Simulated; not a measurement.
# CSO: lattice vibrations and screening, part 2 of 4

This session takes CSO and sets out to relax the cell, tighten the relaxation for response calculations and get the zone-centre modes.

DFT PBE+D3(BJ), scalar-relativistic, plane waves, PAW. Earlier steps stand in the parts before.

## Step 4: Full relaxation

Input file input.yaml:

```yaml
crystal:
  lattice:
    - [3.1546379739, 1.8213310834, 1.9823064039]
    - [-3.1546379739, 1.8213310834, 1.9823064039]
    - [0.0, -3.6426621668, 1.982306404]
  atoms:
    - { symbol: C, position: [0.7989602499, 0.7989602499, 0.7989602499] }
    - { symbol: S, position: [0.535741595, 0.535741595, 0.535741595] }
    - { symbol: O, position: [0.9954981551, 0.9954981551, 0.9954981551] }
basis:
  ecutwfc: 420
kpoints:
  mp_grid: { grid: [3, 3, 3] }
hamiltonian:
  xc: pbe
  dispersion: d3bj
scf:
  occupations: { method: gaussian, width: 0.02 }
output:
  forces: true
  stress: true
  eigenvalues: true
  write_density: true
  write_potential: true
  elf: true
  volumetric_format: npy
relax:
  adjacent_minimum: "off"
  f_tol: 0.005
  max_steps: 80
  cell: { stress_tol: 0.05 }
```

Started as:

```
dft run input.yaml --threads 1 --pin off --max-ram 2560MiB --backend cpu --events-out ev --progress --plain --runs-dir out
```

What it wrote:

```text
Warning: RAYON_NUM_THREADS=1 ignored (pool sized by the plan → 1); use --threads N
Engine: dft, x86_64-unknown-linux-gnu
Pseudopotentials: kind: paw
Pseudopotential: C, paw, valence charge 4, recommended cutoff 420 eV (normal), C.paw
Pseudopotential: S, paw, valence charge 6, recommended cutoff 420 eV (normal), S.paw
Pseudopotential: O, paw, valence charge 6, recommended cutoff 420 eV (normal), O.paw
Functional definition: PBE
  parameter kappa = 0.804
  parameter beta = 0.06672455060314922
  exchange = pbe_x(kappa = kappa, mu = beta*pi^2/3)
  correlation = pbe_c(beta = beta)
Crystal: 3 atoms, lattice volume = 68.338 Å³
Basis set: ecut = 420 eV, 1333 PW (Γ), exchange–correlation on 60×60×60 points (8 copies of the dense FFT grid, shifted against one another)
Bands: 12, of which v1, the nominal top of the filled ones, is band 8 counted from 1 (7 counted from 0)
Symmetry: 6 space group operations
Space group: R3m (ITA 160), of the structure as read, at distance tolerance 4.1e-5 Å
k-points: 6 of 27 (time reversal used)
Non-local potential: C, projectors of the file, l = 0: 2, l = 1: 2, l = 2: 1
Non-local potential: S, projectors of the file, l = 0: 2, l = 1: 2, l = 2: 2
Non-local potential: O, projectors of the file, l = 0: 2, l = 1: 2, l = 2: 1
PAW form: soft (Blöchl's): semilocal exchange-correlation on the pseudo side does not see the compensation charge
PAW one-centre angular grid: C, 110 points (default); XC on 64 Gauss nodes
PAW one-centre angular grid: S, 110 points (default); XC on 64 Gauss nodes
PAW one-centre angular grid: O, 110 points (default); XC on 64 Gauss nodes
Initial density: superposition of atomic densities (neutral atoms: chi_scale 0, normalization atom), corrected by the library's trained network
Initial wavefunctions: pseudopotential atomic-orbital guess
Functional: x = pbe(κ = 0.804, μ = 0.2195149727645171), c = pbe(β = 0.06672455060314922)
SCF iter   1: F=—  HF=-1719.851005 eV  |F-HF|=—  |Δ(HF+E_count)|=         —  Δρ=4.93e-3  dr2=3.08e-2  ethr=1.77e-3  ⟨swp⟩=6.0  Hψ=508  notcnv=0
preconditioner: auto → none  [insulator: Δε(μ)=4.882 eV  Ē_g=11.461 eV  σ=0.020 eV  W_gap=1.00  n_scr=12 (ndim 8)  ℏωp=16.8 eV  f_vac=0.142  D(μ)=0.00/eV (n_scr^D=0)  ε∞_Penn≈3.2]
SCF iter   2: F=—  HF=-1719.849736 eV  |F-HF|=—  |Δ(HF+E_count)|=   1.27e-3  Δρ=4.57e-3  dr2=2.54e-2  ethr=1.93e-4  ⟨swp⟩=3.3  Hψ=181  notcnv=0
SCF iter   3: F=—  HF=-1719.844052 eV  |F-HF|=—  |Δ(HF+E_count)|=   5.68e-3  Δρ=9.86e-4  dr2=3.93e-4  ethr=1.59e-4  ⟨swp⟩=2.8  Hψ=124  notcnv=0
SCF iter   4: F=—  HF=-1719.844604 eV  |F-HF|=—  |Δ(HF+E_count)|=   5.52e-4  Δρ=4.84e-4  dr2=1.41e-4  ethr=2.45e-6  ⟨swp⟩=2.3  Hψ=132  notcnv=0
SCF iter   5: F=—  HF=-1719.844797 eV  |F-HF|=—  |Δ(HF+E_count)|=   1.93e-4  Δρ=1.66e-4  dr2=1.80e-5  ethr=8.82e-7  ⟨swp⟩=2.0  Hψ=132  notcnv=0
SCF iter   6: F=—  HF=-1719.844862 eV  |F-HF|=—  |Δ(HF+E_count)|=   6.43e-5  Δρ=3.92e-5  dr2=5.77e-7  ethr=1.12e-7  ⟨swp⟩=2.0  Hψ=120  notcnv=0
SCF iter   7: F=-1719.844863 eV  HF=-1719.844863 eV  |F-HF|=7.69e-8  |Δ(HF+E_count)|=   1.07e-6  Δρ=1.01e-5  dr2=9.95e-8  ethr=6.25e-10  ⟨swp⟩=10.2  Hψ=567  notcnv=0
SCF 1 converged in 7 iterations: F = -1719.844863 eV  dr2 = 9.95e-8
relax step   1: F+E_penalty+E_count = -1719.84486251 eV  Δ(F+E_penalty+E_count) = +0.000e0 eV  max|allowed force component| = 9.238e-3 eV/Å  Δτ_max = 0.0000 Å  P = -0.193 GPa  Ω = 68.338 Å³  (7 SCF iters, dr2 threshold 1.00e-7 eV, accepted)
Crystal: 3 atoms, lattice volume = 67.439 Å³
Basis set: ecut = 420 eV, 1321 PW (Γ), exchange–correlation on 60×60×60 points (8 copies of the dense FFT grid, shifted against one another)
Initial density: handed on by an earlier stage of this run
Initial wavefunctions: those handed on with the density
iter 1 solved again at ethr=3.95e-6 eV; its pass at ethr=3.10e-3 eV (dr2=6.32e-4 eV) is discarded
SCF iter   1: F=—  HF=-1719.847268 eV  |F-HF|=—  |Δ(HF+E_count)|=         —  Δρ=7.18e-4  dr2=3.94e-4  ethr=3.95e-6  ⟨swp⟩=2.5  Hψ=524  notcnv=0
preconditioner: auto → none  [insulator: Δε(μ)=4.827 eV  Ē_g=11.485 eV  σ=0.020 eV  W_gap=1.00  n_scr=12 (ndim 8)  ℏωp=16.9 eV  f_vac=0.117  D(μ)=0.00/eV (n_scr^D=0)  ε∞_Penn≈3.2]
SCF iter   2: F=—  HF=-1719.847175 eV  |F-HF|=—  |Δ(HF+E_count)|=   9.32e-5  Δρ=4.10e-4  dr2=1.19e-4  ethr=2.46e-6  ⟨swp⟩=2.0  Hψ=109  notcnv=0
SCF iter   3: F=—  HF=-1719.847156 eV  |F-HF|=—  |Δ(HF+E_count)|=   1.83e-5  Δρ=2.23e-4  dr2=2.18e-5  ethr=7.44e-7  ⟨swp⟩=2.8  Hψ=138  notcnv=0
SCF iter   4: F=—  HF=-1719.847207 eV  |F-HF|=—  |Δ(HF+E_count)|=   5.12e-5  Δρ=8.70e-5  dr2=3.89e-6  ethr=1.36e-7  ⟨swp⟩=2.0  Hψ=108  notcnv=0
SCF iter   5: F=—  HF=-1719.847208 eV  |F-HF|=—  |Δ(HF+E_count)|=   3.18e-7  Δρ=5.93e-5  dr2=2.22e-6  ethr=2.43e-8  ⟨swp⟩=2.7  Hψ=124  notcnv=0
SCF iter   6: F=-1719.847207 eV  HF=-1719.847207 eV  |F-HF|=2.41e-9  |Δ(HF+E_count)|=   3.68e-7  Δρ=8.40e-6  dr2=3.01e-8  ethr=6.89e-10  ⟨swp⟩=7.0  Hψ=486  notcnv=0
SCF 2 converged in 6 iterations: F = -1719.847207 eV  dr2 = 3.01e-8
relax step   2: F+E_penalty+E_count = -1719.84720737 eV  Δ(F+E_penalty+E_count) = -2.345e-3 eV  max|allowed force component| = 1.111e-2 eV/Å  Δτ_max = 0.0035 Å  P = -0.100 GPa  Ω = 67.439 Å³  energy of the carried Pulay correction = +1.533e-3 eV  (6 SCF iters, dr2 threshold 1.10e-7 eV, accepted)
Crystal: 3 atoms, lattice volume = 66.512 Å³
Basis set: ecut = 420 eV, 1297 PW (Γ), exchange–correlation on 60×60×60 points (8 copies of the dense FFT grid, shifted against one another)
iter 1 solved again at ethr=5.34e-6 eV; its pass at ethr=3.10e-3 eV (dr2=8.54e-4 eV) is discarded
SCF iter   1: F=—  HF=-1719.849229 eV  |F-HF|=—  |Δ(HF+E_count)|=         —  Δρ=7.58e-4  dr2=5.34e-4  ethr=5.34e-6  ⟨swp⟩=2.5  Hψ=525  notcnv=0
preconditioner: auto → none  [insulator: Δε(μ)=4.808 eV  Ē_g=11.501 eV  σ=0.020 eV  W_gap=1.00  n_scr=12 (ndim 8)  ℏωp=17.0 eV  f_vac=0.108  D(μ)=0.00/eV (n_scr^D=0)  ε∞_Penn≈3.2]
SCF iter   2: F=—  HF=-1719.849126 eV  |F-HF|=—  |Δ(HF+E_count)|=   1.03e-4  Δρ=4.68e-4  dr2=2.06e-4  ethr=3.34e-6  ⟨swp⟩=2.0  Hψ=117  notcnv=0
SCF iter   3: F=—  HF=-1719.849088 eV  |F-HF|=—  |Δ(HF+E_count)|=   3.83e-5  Δρ=1.90e-4  dr2=1.55e-5  ethr=1.28e-6  ⟨swp⟩=2.5  Hψ=115  notcnv=0
SCF iter   4: F=—  HF=-1719.849136 eV  |F-HF|=—  |Δ(HF+E_count)|=   4.88e-5  Δρ=7.04e-5  dr2=1.61e-6  ethr=9.71e-8  ⟨swp⟩=2.0  Hψ=114  notcnv=0
SCF iter   5: F=—  HF=-1719.849137 eV  |F-HF|=—  |Δ(HF+E_count)|=   7.69e-7  Δρ=9.27e-6  dr2=4.73e-8  ethr=1.01e-8  ⟨swp⟩=2.0  Hψ=120  notcnv=0
SCF iter   6: F=-1719.849137 eV  HF=-1719.849137 eV  |F-HF|=4.49e-9  |Δ(HF+E_count)|=   1.45e-8  Δρ=3.62e-6  dr2=6.69e-9  ethr=2.09e-10  ⟨swp⟩=8.0  Hψ=404  notcnv=0
SCF 3 converged in 6 iterations: F = -1719.849137 eV  dr2 = 6.69e-9
relax step   3: F+E_penalty+E_count = -1719.84913712 eV  Δ(F+E_penalty+E_count) = -1.930e-3 eV  max|allowed force component| = 8.816e-3 eV/Å  Δτ_max = 0.0016 Å  P = +0.001 GPa  Ω = 66.512 Å³  energy of the carried Pulay correction = +3.137e-3 eV  (6 SCF iters, dr2 threshold 3.35e-8 eV, accepted)
[... 9 lines left out ...]
relax step   4: F+E_penalty+E_count = -1719.84916073 eV  Δ(F+E_penalty+E_count) = -2.360e-5 eV  max|allowed force component| = 3.082e-3 eV/Å  Δτ_max = 0.0011 Å  P = +0.003 GPa  Ω = 66.504 Å³  energy of the carried Pulay correction = +3.151e-3 eV  (5 SCF iters, dr2 threshold 4.86e-9 eV, accepted)
[... 12 lines left out ...]
relax step   5: F+E_penalty+E_count = -1719.84641277 eV  Δ(F+E_penalty+E_count) = +2.748e-3 eV  max|allowed force component| = 3.767e-3 eV/Å  Δτ_max = 0.0000 Å  P = -0.060 GPa  Ω = 66.504 Å³  stress off target by 7.76e-2 GPa  SCF on the basis re-selected at this cell (its energy is not comparable with the rows above)  (7 SCF iters)
[... 13 lines left out ...]
relax step   6: F+E_penalty+E_count = -1719.84712215 eV  Δ(F+E_penalty+E_count) = -7.094e-4 eV  max|allowed force component| = 1.306e-1 eV/Å  Δτ_max = 0.0026 Å  P = +0.248 GPa  Ω = 66.027 Å³  energy of the carried Pulay correction = +8.067e-4 eV  (7 SCF iters, dr2 threshold 1.50e-8 eV, rejected (line search))
[... 12 lines left out ...]
relax step   7: F+E_penalty+E_count = -1719.84701720 eV  Δ(F+E_penalty+E_count) = -6.044e-4 eV  max|allowed force component| = 6.676e-4 eV/Å  Δτ_max = 0.0021 Å  P = -0.030 GPa  Ω = 66.206 Å³  energy of the carried Pulay correction = +5.214e-4 eV  (8 SCF iters, accepted)
iter 1 solved again at ethr=2.06e-6 eV; its pass at ethr=3.10e-3 eV (dr2=3.30e-4 eV) is discarded
SCF iter   1: F=—  HF=-1719.846394 eV  |F-HF|=—  |Δ(HF+E_count)|=         —  Δρ=2.82e-5  dr2=8.96e-8  ethr=2.06e-6  ⟨swp⟩=3.2  Hψ=695  notcnv=0
eigensolver tolerance schedule: the retry pair's looser diagonalisation over-reported the residual by 3682.08 of it (diagonalisation noise at an unbounded share of the residual, at the tolerance the schedule requests for it); recorded, not acted on — ethr = c·dr2/N_el stays at c = 1.0e-1
preconditioner: auto → none  [insulator: Δε(μ)=4.804 eV  Ē_g=11.504 eV  σ=0.020 eV  W_gap=1.00  n_scr=12 (ndim 8)  ℏωp=17.1 eV  f_vac=0.108  D(μ)=0.00/eV (n_scr^D=0)  ε∞_Penn≈3.2]
SCF iter   2: F=—  HF=-1719.846438 eV  |F-HF|=—  |Δ(HF+E_count)|=   4.35e-5  Δρ=1.43e-5  dr2=5.26e-8  ethr=5.60e-10  ⟨swp⟩=2.8  Hψ=152  notcnv=0
SCF iter   3: F=—  HF=-1719.846438 eV  |F-HF|=—  |Δ(HF+E_count)|=   4.03e-8  Δρ=9.05e-6  dr2=2.84e-8  ethr=3.29e-10  ⟨swp⟩=2.2  Hψ=114  notcnv=0
SCF iter   4: F=—  HF=-1719.846438 eV  |F-HF|=—  |Δ(HF+E_count)|=   1.23e-8  Δρ=2.24e-6  dr2=9.28e-10  ethr=1.77e-10  ⟨swp⟩=2.3  Hψ=113  notcnv=0
SCF iter   5: F=—  HF=-1719.846438 eV  |F-HF|=—  |Δ(HF+E_count)|=   1.75e-9  Δρ=5.25e-7  dr2=8.65e-11  ethr=5.80e-12  ⟨swp⟩=2.3  Hψ=124  notcnv=0
SCF iter   6: F=-1719.846438 eV  HF=-1719.846438 eV  |F-HF|=8.64e-12  |Δ(HF+E_count)|=  8.37e-11  Δρ=2.55e-7  dr2=2.09e-11  ethr=1.00e-12  ⟨swp⟩=6.0  Hψ=324  notcnv=0
SCF 8 converged in 6 iterations: F = -1719.846438 eV  dr2 = 2.09e-11
relax step   8: F+E_penalty+E_count = -1719.84643778 eV  Δ(F+E_penalty+E_count) = +5.794e-4 eV  max|allowed force component| = 6.360e-4 eV/Å  Δτ_max = 0.0000 Å  P = -0.040 GPa  Ω = 66.206 Å³  stress off target by 4.42e-2 GPa  SCF on the basis re-selected at this cell (its energy is not comparable with the rows above)  (6 SCF iters)
basis re-selected at this cell: Δ(F+E_penalty+E_count) = +5.794e-4 eV, ΔP = -0.010 GPa vs the last step (what re-selecting the basis moved, of the pressure what is left beyond the Pulay correction that the steps carried, after the strain that the cell walked since its last selection, with what the two solves' SCF thresholds leave and, on support functions, any second-order correction that the steps lacked; it is no measure of the basis error at this ecutwfc). This SCF's stress stands 4.42e-2 GPa from its target on what of the cell is left free (relax.cell.stress_tol is 5.00e-2 GPa) and its largest allowed force component is 6.36e-4 eV/Å (relax.f_tol is 5.00e-3 eV/Å): within both
SCF converged after 6 iterations
Free energy (F): -1719.846438 eV
Harris-Foulkes:  -1719.846438 eV  (|F-HF|=8.64e-12)
Internal energy: -1719.846438 eV  (E = F + TS)
E sigma→0 (E₀):  -1719.846438 eV
Fermi energy:    1.549891 eV
--- Per-component energies (eV) ---
  E_band       = -123.378749
  E_kinetic    = 365.433508
  E_local      = -967.383519  (includes V_loc(G=0)·N_el)
  E_nonlocal   = 105.596429
  E_hartree    = 327.876183
  E_xc         = -214.852470
  E_vxc        = -235.312528  (∫ρ·V_xc dr)
  E_paw        = -857.714122  (= ΣΔE_a)
  E_vpaw       = -47.467473  (= ΣTr[D̂ρ^β])
  E_aug_tail   = 0.002453  (compensation charges beyond the density's cutoff)
  E_ewald      = -478.494627
  E_disp       = -0.310273  (pairwise vdW)
  E_smearing   = -0.000000  (= −TS)
  E_closure    = -0.000000  (closes the sum)
  Σ components = -1719.846438   (vs F -1719.846438, Δ=0.00e0)
--- Forces (eV/Å), atoms counted from 1 ---
  atom   1  C      0.00000000    -0.00000000    -0.00032863
  atom   2  S      0.00000000     0.00000000     0.00063559
  atom   3  O     -0.00000000    -0.00000000    -0.00030818
  max |Σ_I F_I| component: 1.21e-6 eV/Å
--- Stress (GPa, compression-positive) ---
       -0.037720       0.000000      -0.000000
        0.000000      -0.037720      -0.000000
       -0.000000      -0.000000      -0.044171
  P = ⅓ Tr σ = -0.0399 GPa (-0.399 kbar)
--- Band table (eV; the first three rows and the last of 6) ---
  k-point 0: bands = ["-22.1593", "-14.2564", "-7.4688", "-5.0331", "-5.0331", "-4.8727", "-1.0022", "-1.0022", "3.9516", "3.9516", "4.9337", "7.8701"]
  k-point 1: bands = ["-22.1482", "-14.2430", "-7.1393", "-5.5715", "-5.0921", "-5.0462", "-1.3154", "-0.8519", "4.0370", "4.4861", "6.5697", "7.8085"]
  k-point 2: bands = ["-22.1389", "-14.2046", "-7.1103", "-5.5298", "-5.4995", "-5.0899", "-1.1387", "-0.9740", "4.1634", "4.6433", "6.9094", "8.1006"]
  k-point 5: bands = ["-22.1316", "-14.1573", "-7.1910", "-5.4995", "-5.3819", "-5.2924", "-1.3864", "-1.1995", "4.5501", "4.7610", "6.7244", "8.4708"]
--- Relaxed structure (6 steps of the walk, 5 accepted, 2 SCFs on fresh bases) ---
  F+E_penalty+E_count = -1719.84643778 eV   max|allowed force component| = 6.360e-4 eV/Å   (the final SCF, on the basis selected at the relaxed cell)
  cell:  # Å, volume = 66.2057 Å³
    - [3.112098997356402, 1.7967711938865407, 1.973322428365192]
    - [-3.112098997356402, 1.7967711938865407, 1.973322428365192]
    - [1.2544598048699702e-33, -3.5935423877189088, 1.9733224284145177]
  atoms:
    - { symbol: C, position: [0.7990334143171267, 0.7990334143171267, 0.7990334143171267] }
    - { symbol: S, position: [0.5347129881013268, 0.5347129881013268, 0.5347129881013268] }
    - { symbol: O, position: [0.9964535975815464, 0.9964535975815464, 0.9964535975815463] }
```

Wall time 9.2 s (1 thread of Intel Xeon Platinum 8259CL at 2.50GHz (Skylake/Cascade Lake), shared host); peak memory 0.37 GiB.

Relaxation path:

| step | E - E(step 1) (eV/cell) | largest force component (eV/Å) | pressure (GPa) | volume (Å³) |
| --- | --- | --- | --- | --- |
| 1 | 0.0000 | 0.0092 | -0.19 | 68.34 |
| 2 | -0.0023 | 0.0111 | -0.10 | 67.44 |
| 3 | -0.0043 | 0.0088 | 0.00 | 66.51 |
| 4 | -0.0043 | 0.0031 | 0.00 | 66.50 |
| 5 | -0.0015 | 0.0038 | -0.06 | 66.50 |
| 6 | -0.0023 | 0.1306 | 0.25 | 66.03 |
| 7 | -0.0022 | 0.0007 | -0.03 | 66.21 |
| 8 | -0.0016 | 0.0006 | -0.04 | 66.21 |

Step 1 is the start. Steps 5, 8 each repeat the geometry before them on a plane-wave basis chosen anew, so the energy can jump there without any move. Step 6 was tried and not accepted. The walk judges its steps with a correction for the finite basis (Pulay term) that this column leaves out, so accepted steps can climb here and lower ones be refused.

Lengths and angles in the start's conventional setting:

|  | before | after | change |
| --- | --- | --- | --- |
| a (Å) | 6.309 | 6.224 | -1.3 % |
| b (Å) | 6.309 | 6.224 | -1.3 % |
| c (Å) | 5.947 | 5.920 | -0.5 % |
| volume (Å³/atom) | 22.78 | 22.07 | -3.1 % |
| shortest distance (Å) | 1.169 | 1.169 | 0.0 % |
| space group (0.01 Å) | R3m | R3m | same |

Forces and stress were held to the start's 6 operations: a distortion of lower symmetry was not tested.

The maps below are laid out on this run's own conventional cell (a, b, c = 6.224, 6.224, 5.920 Å).

Density in a lattice plane of the grid's cell (edges 6.22 and 5.92 Å, at 0.000 of the third edge), which holds C and S and O.

Values in e/Å³, 12 rows by 12 columns:
```
4.53 1.63 0.19 0.02 0.01 0.02 0.03 0.02 0.01 0.02 0.19 1.63
2.17 1.10 0.18 0.02 0.01 0.02 0.03 0.02 0.01 0.02 0.18 1.10
2.11 1.10 0.20 0.03 0.01 0.02 0.02 0.02 0.01 0.03 0.20 1.10
1.73 0.98 0.25 0.04 0.01 0.01 0.01 0.01 0.01 0.04 0.25 0.98
0.53 1.06 0.39 0.06 0.01 0.01 0.01 0.01 0.01 0.06 0.39 1.06
0.39 1.13 0.42 0.06 0.01 0.01 0.01 0.01 0.01 0.06 0.42 1.13
0.87 0.65 0.20 0.04 0.01 0.01 0.02 0.01 0.01 0.04 0.20 0.65
0.19 0.13 0.05 0.01 0.01 0.02 0.03 0.02 0.01 0.01 0.05 0.13
0.05 0.03 0.01 0.01 0.01 0.03 0.03 0.03 0.01 0.01 0.01 0.03
0.21 0.12 0.03 0.01 0.01 0.03 0.03 0.03 0.01 0.01 0.03 0.12
3.01 1.01 0.11 0.02 0.01 0.02 0.03 0.02 0.01 0.02 0.11 1.01
7.75 2.83 0.22 0.02 0.01 0.02 0.02 0.02 0.01 0.02 0.22 2.83
```
Columns run along the first of these edges and rows up along the second, over one cell in 12 and 12 even steps from the bottom left corner. Atoms in the plane (fractional): C at (1.00, 0.80), S at (0.00, 0.53), O at (0.00, 1.00).

ELF in the same plane.

Ten even steps from ' ' (0.00) to '@' (0.92):
```
==**%%##++::                          ::++##%%**
%%%%%%**--..        ..........        ..--**%%%%
==++****--..        ..........        ..--****++
  ..++**==..                          ..==**++..
++**####++::                          ::++####**
@@@@%%##**--..                      ..--**##%%@@
####%%##**++::                      ::++**##%%##
..--##%%%%##==..                  ..==##%%%%##--
  ..##@@@@%%**..                  ..**%%@@@@##..
  ==%%@@@@%%**..                  ..**%%@@@@%%==
**%%@@@@@@%%==                      ==%%@@@@@@%%
@@@@@@@@%%**..                      ..**%%@@@@@@
%%######++::                          ::++######
::::::..                                  ..::::
                                                
....                                          ..
%%##**==..                              ..==**##
@@@@@@%%==..                          ..==%%@@@@
%%%%@@%%**::                          ::**%%@@%%
::**%%%%**::                          ::**%%%%**
```
Columns run along the first of these edges and rows up along the second, over one cell in 24 and 20 even steps from the bottom left corner. Atoms in the plane (fractional): C at (1.00, 0.80), S at (0.00, 0.53), O at (0.00, 1.00).

Both are smooth fields of the valence electrons: close to the nuclei they are not physical.

Maxima of ELF outside the ion cores: 0.93 beside S, off the lines to its neighbours, 0.9 Å from S; 0.89 beside O, off the lines to its neighbours, 0.6 Å from O; 0.87 on the C–S line, 0.6 Å from C.

(Part 2 of 4 ends here.)
